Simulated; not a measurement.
# NiSb (Breithauptite): further runs on the relaxed cell, part 3 of 4

The task, for NiSb (Breithauptite): relax it again with other functionals.

DFT PBE, scalar-relativistic, plane waves, PAW. Earlier steps stand in the parts before. Steps at another level of theory say so in their titles or inputs.

## (4) The cell under LDA

input.yaml

```yaml
crystal:
  lattice:
    - [3.9756619058, 0.0, 0.0]
    - [-1.9878309529, 3.4430242072, 0.0]
    - [0.0, 0.0, 5.1568483242]
  atoms:
    - { symbol: Ni, position: [0.0, 0.0, 0.0] }
    - { symbol: Ni, position: [0.0, 0.0, 0.5] }
    - { symbol: Sb, position: [0.3333333333, 0.6666666667, 0.25] }
    - { symbol: Sb, position: [0.6666666667, 0.3333333333, 0.75] }
basis:
  ecutwfc: 420
kpoints:
  mp_grid: { grid: [12, 12, 8] }
hamiltonian:
  xc: lda
scf:
  occupations: { method: gaussian, width: 0.1 }
output:
  forces: true
  stress: true
  eigenvalues: true
relax:
  adjacent_minimum: "off"
  f_tol: 0.005
  max_steps: 50
  cell: { stress_tol: 0.05 }
```

Run with:

```bash
> dft run input.yaml --threads 1 --pin off --max-ram 2560MiB --backend cpu --events-out ev --progress --plain --runs-dir out
```

Output:

```text
Warning: RAYON_NUM_THREADS=1 ignored (pool sized by the plan → 1); use --threads N
Engine: dft, aarch64-unknown-linux-gnu
Pseudopotentials: kind: paw
Pseudopotential: Ni, paw, valence charge 18, recommended cutoff 420 eV (normal), Ni.paw
Pseudopotential: Sb, paw, valence charge 15, recommended cutoff 420 eV (normal), Sb.paw
Functional definition: SPW92
  exchange = slater_x
  correlation = pw_c
Crystal: 4 atoms, lattice volume = 70.588 Å³
Basis set: ecut = 420 eV, 1409 PW (Γ)
Bands: 40, of which v1, the nominal top of the filled ones, is band 33 counted from 1 (32 counted from 0)
Symmetry: 24 space group operations
Space group: P63/mmc (ITA 194), of the structure as read, at distance tolerance 4.1e-5 Å
k-points: 95 of 1152
Non-local potential: Ni, projectors of the file, l = 0: 3, l = 1: 2, l = 2: 3, l = 3: 1
Non-local potential: Sb, projectors of the file, l = 0: 2, l = 1: 2, l = 2: 2, l = 3: 2
PAW form: soft (Blöchl's): semilocal exchange-correlation on the pseudo side does not see the compensation charge
PAW frozen core: Ni, regenerated for the run's functional, and the local potential with it (the file was generated under x = pbe(κ = 0.804, μ = 0.2195149727645171), c = pbe(β = 0.06672455060314922))
PAW frozen core: Sb, regenerated for the run's functional, and the local potential with it (the file was generated under x = pbe(κ = 0.804, μ = 0.2195149727645171), c = pbe(β = 0.06672455060314922))
PAW one-centre angular grid: Ni, 590 points (default); XC on 64 Gauss nodes
PAW one-centre angular grid: Sb, 590 points (default); XC on 64 Gauss nodes
Initial density: superposition of atomic densities (neutral atoms: chi_scale 0, normalization atom), corrected by the library's trained network
Initial wavefunctions: pseudopotential atomic-orbital guess
Functional: x = slater, c = lda
SCF iter   1: F=—  HF=-24219.560487 eV  |F-HF|=—  |Δ(HF+E_count)|=         —  Δρ=1.19e-2  dr2=3.75e-2  ethr=1.77e-3  ⟨swp⟩=6.5  Hψ=14981  notcnv=0  defer=4
preconditioner: auto → Kerker (q_TF=auto, 2.698 Å⁻¹)  [metal: Δε(μ)=0.008 eV  Ē_g=17.893 eV  σ=0.100 eV  W_gap=0.04  n_scr=22 (ndim 8)  ℏωp=31.3 eV  f_vac=0.008  D(μ)=1.90/eV (n_scr^D=20)]
SCF iter   2: F=—  HF=-24219.551617 eV  |F-HF|=—  |Δ(HF+E_count)|=   8.87e-3  Δρ=4.40e-3  dr2=4.80e-3  ethr=5.68e-5  ⟨swp⟩=2.2  Hψ=6979  notcnv=0  defer=21
SCF iter   3: F=—  HF=-24219.550410 eV  |F-HF|=—  |Δ(HF+E_count)|=   1.21e-3  Δρ=1.27e-3  dr2=6.33e-4  ethr=7.27e-6  ⟨swp⟩=2.1  Hψ=5379  notcnv=0  defer=21
SCF iter   4: F=—  HF=-24219.550223 eV  |F-HF|=—  |Δ(HF+E_count)|=   1.87e-4  Δρ=2.46e-4  dr2=6.69e-5  ethr=9.59e-7  ⟨swp⟩=2.0  Hψ=4090  notcnv=0  defer=21
SCF iter   5: F=—  HF=-24219.550206 eV  |F-HF|=—  |Δ(HF+E_count)|=   1.72e-5  Δρ=1.07e-4  dr2=1.26e-5  ethr=1.01e-7  ⟨swp⟩=1.5  Hψ=3813  notcnv=0  defer=21
SCF iter   6: F=—  HF=-24219.550203 eV  |F-HF|=—  |Δ(HF+E_count)|=   3.16e-6  Δρ=2.52e-5  dr2=4.42e-7  ethr=1.91e-8  ⟨swp⟩=2.2  Hψ=5842  notcnv=0  defer=21
SCF iter   7: F=—  HF=-24219.550203 eV  |F-HF|=—  |Δ(HF+E_count)|=   3.29e-8  Δρ=1.35e-5  dr2=1.13e-7  ethr=1.52e-10  ⟨swp⟩=8.6  Hψ=17829  notcnv=0
SCF iter   8: F=-24219.550203 eV  HF=-24219.550203 eV  |F-HF|=4.92e-9  |Δ(HF+E_count)|=   1.37e-8  Δρ=4.17e-6  dr2=1.16e-8  ethr=1.52e-10  ⟨swp⟩=4.0  Hψ=11419  notcnv=0
SCF 1 converged in 8 iterations: F = -24219.550203 eV  dr2 = 1.16e-8
relax step   1: F+E_penalty+E_count = -24219.55020263 eV  Δ(F+E_penalty+E_count) = +0.000e0 eV  max|allowed force component| = 1.850e-17 eV/Å  Δτ_max = 0.0000 Å  P = -8.727 GPa  Ω = 70.588 Å³  (8 SCF iters, dr2 threshold 1.00e-7 eV, accepted)
Crystal: 4 atoms, lattice volume = 64.026 Å³
Basis set: ecut = 420 eV, 1241 PW (Γ)
Initial density: handed on by an earlier stage of this run
Initial wavefunctions: those handed on with the density
iter 1 solved again at ethr=2.18e-4 eV; its pass at ethr=3.10e-3 eV (dr2=1.44e-1 eV) is discarded
SCF iter   1: F=—  HF=-24219.713585 eV  |F-HF|=—  |Δ(HF+E_count)|=         —  Δρ=1.23e-2  dr2=1.45e-1  ethr=2.18e-4  ⟨swp⟩=1.3  Hψ=17797  notcnv=0
preconditioner: auto → Kerker (q_TF=auto, 2.742 Å⁻¹)  [metal: Δε(μ)=0.057 eV  Ē_g=18.466 eV  σ=0.100 eV  W_gap=0.30  n_scr=22 (ndim 8)  ℏωp=32.8 eV  f_vac=0.000  D(μ)=1.25/eV (n_scr^D=2)]
SCF iter   2: F=—  HF=-24219.696684 eV  |F-HF|=—  |Δ(HF+E_count)|=   1.69e-2  Δρ=6.12e-3  dr2=4.90e-2  ethr=2.18e-4  ⟨swp⟩=2.0  Hψ=4209  notcnv=0
SCF iter   3: F=—  HF=-24219.685518 eV  |F-HF|=—  |Δ(HF+E_count)|=   1.12e-2  Δρ=2.93e-3  dr2=7.25e-3  ethr=7.42e-5  ⟨swp⟩=1.8  Hψ=4824  notcnv=0
SCF iter   4: F=—  HF=-24219.684386 eV  |F-HF|=—  |Δ(HF+E_count)|=   1.13e-3  Δρ=8.96e-4  dr2=3.52e-4  ethr=1.10e-5  ⟨swp⟩=2.0  Hψ=4390  notcnv=0
SCF iter   5: F=—  HF=-24219.684379 eV  |F-HF|=—  |Δ(HF+E_count)|=   6.96e-6  Δρ=1.78e-4  dr2=2.51e-5  ethr=5.33e-7  ⟨swp⟩=2.2  Hψ=5724  notcnv=0
SCF iter   6: F=—  HF=-24219.684376 eV  |F-HF|=—  |Δ(HF+E_count)|=   2.92e-6  Δρ=8.14e-5  dr2=5.72e-6  ethr=3.80e-8  ⟨swp⟩=2.0  Hψ=5991  notcnv=0
SCF iter   7: F=—  HF=-24219.684375 eV  |F-HF|=—  |Δ(HF+E_count)|=   7.68e-7  Δρ=3.17e-5  dr2=8.26e-7  ethr=8.67e-9  ⟨swp⟩=2.2  Hψ=4705  notcnv=0
SCF iter   8: F=-24219.684375 eV  HF=-24219.684375 eV  |F-HF|=8.33e-9  |Δ(HF+E_count)|=   3.11e-8  Δρ=5.85e-6  dr2=1.86e-8  ethr=6.06e-10  ⟨swp⟩=5.7  Hψ=15693  notcnv=0
SCF 2 converged in 8 iterations: F = -24219.684375 eV  dr2 = 1.86e-8
relax step   2: F+E_penalty+E_count = -24219.68437490 eV  Δ(F+E_penalty+E_count) = -1.342e-1 eV  max|allowed force component| = 2.660e-17 eV/Å  Δτ_max = 0.0000 Å  P = +3.471 GPa  Ω = 64.026 Å³  energy of the carried Pulay correction = +3.116e-3 eV  (8 SCF iters, dr2 threshold 4.00e-7 eV, accepted)
Crystal: 4 atoms, lattice volume = 65.773 Å³
Basis set: ecut = 420 eV, 1301 PW (Γ)
iter 1 solved again at ethr=2.00e-5 eV; its pass at ethr=3.10e-3 eV (dr2=1.32e-2 eV) is discarded
SCF iter   1: F=—  HF=-24219.702974 eV  |F-HF|=—  |Δ(HF+E_count)|=         —  Δρ=3.86e-3  dr2=1.33e-2  ethr=2.00e-5  ⟨swp⟩=1.3  Hψ=20596  notcnv=0
preconditioner: auto → Kerker (q_TF=auto, 2.730 Å⁻¹)  [metal: Δε(μ)=0.002 eV  Ē_g=18.344 eV  σ=0.100 eV  W_gap=0.01  n_scr=22 (ndim 8)  ℏωp=32.4 eV  f_vac=0.006  D(μ)=1.65/eV (n_scr^D=8)]
SCF iter   2: F=—  HF=-24219.701591 eV  |F-HF|=—  |Δ(HF+E_count)|=   1.38e-3  Δρ=1.90e-3  dr2=4.41e-3  ethr=2.00e-5  ⟨swp⟩=1.0  Hψ=3800  notcnv=0
SCF iter   3: F=—  HF=-24219.700686 eV  |F-HF|=—  |Δ(HF+E_count)|=   9.05e-4  Δρ=8.25e-4  dr2=6.25e-4  ethr=6.68e-6  ⟨swp⟩=1.2  Hψ=3824  notcnv=0
SCF iter   4: F=—  HF=-24219.700607 eV  |F-HF|=—  |Δ(HF+E_count)|=   7.90e-5  Δρ=2.48e-4  dr2=2.81e-5  ethr=9.47e-7  ⟨swp⟩=2.0  Hψ=4536  notcnv=0
SCF iter   5: F=—  HF=-24219.700613 eV  |F-HF|=—  |Δ(HF+E_count)|=   5.46e-6  Δρ=5.15e-5  dr2=2.26e-6  ethr=4.25e-8  ⟨swp⟩=2.1  Hψ=5158  notcnv=0
SCF iter   6: F=—  HF=-24219.700613 eV  |F-HF|=—  |Δ(HF+E_count)|=   2.04e-7  Δρ=2.19e-5  dr2=4.62e-7  ethr=6.06e-10  ⟨swp⟩=6.6  Hψ=17157  notcnv=0
SCF iter   7: F=-24219.700613 eV  HF=-24219.700613 eV  |F-HF|=2.88e-8  |Δ(HF+E_count)|=   7.86e-8  Δρ=8.45e-6  dr2=6.64e-8  ethr=6.06e-10  ⟨swp⟩=4.0  Hψ=11661  notcnv=0
SCF 3 converged in 7 iterations: F = -24219.700613 eV  dr2 = 6.64e-8
relax step   3: F+E_penalty+E_count = -24219.70061250 eV  Δ(F+E_penalty+E_count) = -1.624e-2 eV  max|allowed force component| = 5.551e-17 eV/Å  Δτ_max = 0.0000 Å  P = -0.526 GPa  Ω = 65.773 Å³  energy of the carried Pulay correction = +2.260e-3 eV  (7 SCF iters, dr2 threshold 4.00e-7 eV, accepted)
Crystal: 4 atoms, lattice volume = 65.529 Å³
Basis set: ecut = 420 eV, 1289 PW (Γ)
iter 1 solved again at ethr=2.90e-7 eV; its pass at ethr=3.10e-3 eV (dr2=1.92e-4 eV) is discarded
SCF iter   1: F=—  HF=-24219.701221 eV  |F-HF|=—  |Δ(HF+E_count)|=         —  Δρ=4.83e-4  dr2=2.46e-4  ethr=2.90e-7  ⟨swp⟩=2.0  Hψ=16712  notcnv=0
preconditioner: auto → Kerker (q_TF=auto, 2.732 Å⁻¹)  [metal: Δε(μ)=0.059 eV  Ē_g=18.356 eV  σ=0.100 eV  W_gap=0.30  n_scr=22 (ndim 8)  ℏωp=32.4 eV  f_vac=0.003  D(μ)=1.55/eV (n_scr^D=8)]
SCF iter   2: F=—  HF=-24219.701191 eV  |F-HF|=—  |Δ(HF+E_count)|=   2.95e-5  Δρ=2.61e-4  dr2=9.30e-5  ethr=2.90e-7  ⟨swp⟩=1.0  Hψ=3800  notcnv=0
SCF iter   3: F=—  HF=-24219.701169 eV  |F-HF|=—  |Δ(HF+E_count)|=   2.21e-5  Δρ=1.04e-4  dr2=9.34e-6  ethr=1.41e-7  ⟨swp⟩=2.0  Hψ=4487  notcnv=0
SCF iter   4: F=—  HF=-24219.701168 eV  |F-HF|=—  |Δ(HF+E_count)|=   1.34e-6  Δρ=3.32e-5  dr2=4.79e-7  ethr=1.41e-8  ⟨swp⟩=2.0  Hψ=4493  notcnv=0
iter 5 did not close the SCF: its close was put off for the readings that it lacked (scf_convergence_deferred on its scf_iter line)
SCF iter   5: F=-24219.701168 eV  HF=-24219.701168 eV  |F-HF|=1.16e-8  |Δ(HF+E_count)|=   1.19e-8  Δρ=6.54e-6  dr2=3.86e-8  ethr=7.25e-10  ⟨swp⟩=2.2  Hψ=4847  notcnv=0
SCF iter   6: F=-24219.701168 eV  HF=-24219.701168 eV  |F-HF|=1.73e-9  |Δ(HF+E_count)|=   3.10e-9  Δρ=2.87e-6  dr2=7.48e-9  ethr=5.84e-11  ⟨swp⟩=2.0  Hψ=12063  notcnv=0
SCF 4 converged in 6 iterations: F = -24219.701168 eV  dr2 = 7.48e-9
relax step   4: F+E_penalty+E_count = -24219.70116774 eV  Δ(F+E_penalty+E_count) = -5.552e-4 eV  max|allowed force component| = 3.701e-17 eV/Å  Δτ_max = 0.0000 Å  P = -0.006 GPa  Ω = 65.529 Å³  energy of the carried Pulay correction = +2.379e-3 eV  (6 SCF iters, dr2 threshold 4.00e-7 eV, accepted)
Initial wavefunctions: pseudopotential atomic-orbital guess (no wavefunctions were taken with the density)
iter 1 solved again at ethr=1.20e-7 eV; its pass at ethr=3.10e-3 eV (dr2=7.94e-5 eV) is discarded
SCF iter   1: F=—  HF=-24219.698731 eV  |F-HF|=—  |Δ(HF+E_count)|=         —  Δρ=1.36e-4  dr2=2.27e-6  ethr=1.20e-7  ⟨swp⟩=3.0  Hψ=25649  notcnv=0
preconditioner: auto → Kerker (q_TF=auto, 2.732 Å⁻¹)  [metal: Δε(μ)=0.059 eV  Ē_g=18.358 eV  σ=0.100 eV  W_gap=0.30  n_scr=22 (ndim 8)  ℏωp=32.4 eV  f_vac=0.004  D(μ)=1.56/eV (n_scr^D=8)]
SCF iter   2: F=—  HF=-24219.698734 eV  |F-HF|=—  |Δ(HF+E_count)|=   2.95e-6  Δρ=7.38e-5  dr2=7.37e-7  ethr=3.43e-9  ⟨swp⟩=1.3  Hψ=3880  notcnv=0
SCF iter   3: F=—  HF=-24219.698734 eV  |F-HF|=—  |Δ(HF+E_count)|=   1.39e-7  Δρ=4.46e-6  dr2=1.06e-8  ethr=1.12e-9  ⟨swp⟩=1.0  Hψ=3800  notcnv=0
SCF iter   4: F=—  HF=-24219.698734 eV  |F-HF|=—  |Δ(HF+E_count)|=   1.35e-8  Δρ=3.15e-6  dr2=3.71e-9  ethr=1.60e-11  ⟨swp⟩=2.0  Hψ=6904  notcnv=0
SCF iter   5: F=—  HF=-24219.698734 eV  |F-HF|=—  |Δ(HF+E_count)|=   1.19e-9  Δρ=8.76e-7  dr2=5.15e-10  ethr=5.62e-12  ⟨swp⟩=2.0  Hψ=4686  notcnv=0
SCF iter   6: F=-24219.698734 eV  HF=-24219.698734 eV  |F-HF|=7.28e-12  |Δ(HF+E_count)|=  4.00e-11  Δρ=1.72e-7  dr2=2.83e-11  ethr=1.00e-12  ⟨swp⟩=3.9  Hψ=15038  notcnv=0
SCF 5 converged in 6 iterations: F = -24219.698734 eV  dr2 = 2.83e-11
relax step   5: F+E_penalty+E_count = -24219.69873411 eV  Δ(F+E_penalty+E_count) = +2.434e-3 eV  max|allowed force component| = 4.626e-17 eV/Å  Δτ_max = 0.0000 Å  P = -0.002 GPa  Ω = 65.529 Å³  stress off target by 1.64e-2 GPa  SCF on the basis re-selected at this cell (its energy is not comparable with the rows above)  (6 SCF iters)
basis re-selected at this cell: Δ(F+E_penalty+E_count) = +2.434e-3 eV, ΔP = +0.004 GPa vs the last step (what re-selecting the basis moved, of the pressure what is left beyond the Pulay correction that the steps carried, after the strain that the cell walked since its last selection, with what the two solves' SCF thresholds leave and, on support functions, any second-order correction that the steps lacked; it is no measure of the basis error at this ecutwfc). This SCF's stress stands 1.64e-2 GPa from its target on what of the cell is left free (relax.cell.stress_tol is 5.00e-2 GPa) and its largest allowed force component is 4.63e-17 eV/Å (relax.f_tol is 5.00e-3 eV/Å): within both
SCF converged after 6 iterations
Free energy (F): -24219.698734 eV
Harris-Foulkes:  -24219.698734 eV  (|F-HF|=7.28e-12)
Internal energy: -24219.690927 eV  (E = F + TS)
E sigma→0 (E₀):  -24219.694831 eV
Entropy (-TS):   -0.007807 eV (-1.952 meV/atom)
Fermi energy:    15.843956 eV
--- Per-component energies (eV) ---
  E_band       = -825.482026
  E_kinetic    = 996.370594
  E_local      = -10901.899727  (includes V_loc(G=0)·N_el)
  E_nonlocal   = 2021.683572
  E_hartree    = 4770.803267
  E_xc         = -449.073390
  E_vxc        = -419.293915  (∫ρ·V_xc dr)
  E_paw        = -11991.814663  (= ΣΔE_a)
  E_vpaw       = -2063.949682  (= ΣTr[D̂ρ^β])
  E_aug_tail   = 0.000865  (compensation charges beyond the density's cutoff)
  E_ewald      = -8667.747334
  E_core_change = 1.985888  (= ΣΔE_core)
  E_smearing   = -0.007807  (= −TS)
  E_closure    = 0.000000  (closes the sum)
  Σ components = -24219.698734   (vs F -24219.698734, Δ=0.00e0)
--- Forces (eV/Å), atoms counted from 1 ---
  atom   1  Ni     0.00000000    -0.00000000    -0.00000000
  atom   2  Ni     0.00000000     0.00000000     0.00000000
  atom   3  Sb     0.00000000    -0.00000000     0.00000000
  atom   4  Sb     0.00000000     0.00000000     0.00000000
  max |Σ_I F_I| component: 9.25e-18 eV/Å
--- Stress (GPa, compression-positive) ---
        0.005743      -0.000000       0.000000
        0.000000       0.005743       0.000000
        0.000000       0.000000      -0.016406
  P = ⅓ Tr σ = -0.0016 GPa (-0.016 kbar)
--- Band table (eV; the first three rows and the last of 95) ---
  k-point 0: bands = ["-86.7614", "-86.7509", "-47.6351", "-47.6351", "-47.6246", "-47.6246", "-47.6172", "-47.5069", "-13.3748", "-13.3748", "-13.3481", "-13.3263", "-13.3119", "-13.3119", "-13.3115", "-13.3115", "-13.3017", "-13.3017", "2.4094", "7.2518", "9.3046", "11.6176", "11.6176", "12.4013", "13.0591", "13.0591", "13.5543", "13.5543", "14.4048", "14.4048", "15.8233", "16.3889", "16.3889", "18.4036", "18.4036", "18.9762", "20.0125", "21.3576", "22.4199", "22.4199"]
  k-point 1: bands = ["-86.7610", "-86.7513", "-47.6347", "-47.6347", "-47.6249", "-47.6249", "-47.6130", "-47.5111", "-13.3735", "-13.3735", "-13.3471", "-13.3270", "-13.3185", "-13.3185", "-13.3101", "-13.3101", "-13.2979", "-13.2979", "2.5029", "6.6391", "10.0061", "11.6738", "11.6738", "12.4605", "13.0965", "13.0965", "13.4586", "13.4586", "14.2907", "14.2907", "15.7359", "16.5831", "16.5831", "18.3955", "18.3955", "19.1428", "19.5346", "21.4855", "22.2280", "22.2280"]
  k-point 2: bands = ["-86.7598", "-86.7524", "-47.6335", "-47.6335", "-47.6261", "-47.6261", "-47.6011", "-47.5231", "-13.3695", "-13.3695", "-13.3445", "-13.3299", "-13.3299", "-13.3291", "-13.3062", "-13.3062", "-13.2945", "-13.2945", "2.7824", "5.6356", "11.2278", "11.8384", "11.8384", "12.6200", "13.1903", "13.1903", "13.2049", "13.2049", "14.0596", "14.0596", "15.5617", "17.0318", "17.0318", "18.3559", "18.3559", "18.4922", "19.6124", "21.6642", "21.8669", "21.8669"]
  k-point 94: bands = ["-86.7561", "-86.7561", "-47.6303", "-47.6303", "-47.6301", "-47.6301", "-47.5621", "-47.5621", "-13.3616", "-13.3616", "-13.3439", "-13.3439", "-13.3070", "-13.3070", "-13.3015", "-13.3015", "-13.3014", "-13.3014", "6.0103", "6.0103", "9.9535", "9.9535", "10.4989", "10.4989", "12.8626", "12.8626", "13.5949", "13.5949", "13.6757", "13.6757", "14.2939", "14.2939", "14.4574", "14.4574", "20.3069", "20.3069", "23.5127", "23.5127", "23.9207", "23.9207"]
--- Relaxed structure (4 steps of the walk, 4 accepted, 1 SCFs on fresh bases) ---
  F+E_penalty+E_count = -24219.69873411 eV   max|allowed force component| = 4.626e-17 eV/Å   (the final SCF, on the basis selected at the relaxed cell)
  cell:  # Å, volume = 65.5293 Å³
    - [3.879110276079608, 1.5439173862186207e-35, 0.0]
    - [-1.939555138039804, 3.359408043166208, 0.0]
    - [0.0, 0.0, 5.028523762130334]
  atoms:
    - { symbol: Ni, position: [-5.613236012294218e-34, -6.73540212242914e-34, 0.0] }
    - { symbol: Ni, position: [2.397800807794993e-34, 6.743413955178176e-34, 0.5] }
    - { symbol: Sb, position: [0.33333333333333337, 0.6666666666666669, 0.25] }
    - { symbol: Sb, position: [0.6666666666666667, 0.33333333333333337, 0.7500000000000001] }
```

It took 2.2 min on 1 thread of Arm Neoverse N1, shared host; peak memory 0.48 GiB.

Relaxation path:

```
step  E - E(step 1) (eV/cell)  largest force component (eV/Å)  pressure (GPa)  volume (Å³)
   1                   0.0000                          0.0000           -8.73        70.59
   2                  -0.1342                          0.0000            3.47        64.03
   3                  -0.1504                          0.0000           -0.53        65.77
   4                  -0.1510                          0.0000           -0.01        65.53
   5                  -0.1485                          0.0000            0.00        65.53
```

Step 1 is the start. Step 5 repeats the geometry before it on a plane-wave basis chosen anew for that cell, so its energy need not be comparable with the rows above.

|  | before | after | change |
| --- | --- | --- | --- |
| a (Å) | 3.976 | 3.879 | -2.4 % |
| b (Å) | 3.976 | 3.879 | -2.4 % |
| c (Å) | 5.157 | 5.029 | -2.5 % |
| volume (Å³/atom) | 17.65 | 16.38 | -7.2 % |
| shortest distance (Å) | 2.578 | 2.514 | -2.5 % |
| space group (0.01 Å) | P6_3/mmc | P6_3/mmc | same |

Forces and stress were held to the start's 24 operations: a distortion of lower symmetry was not tested.

(Part 3 of 4 ends here.)
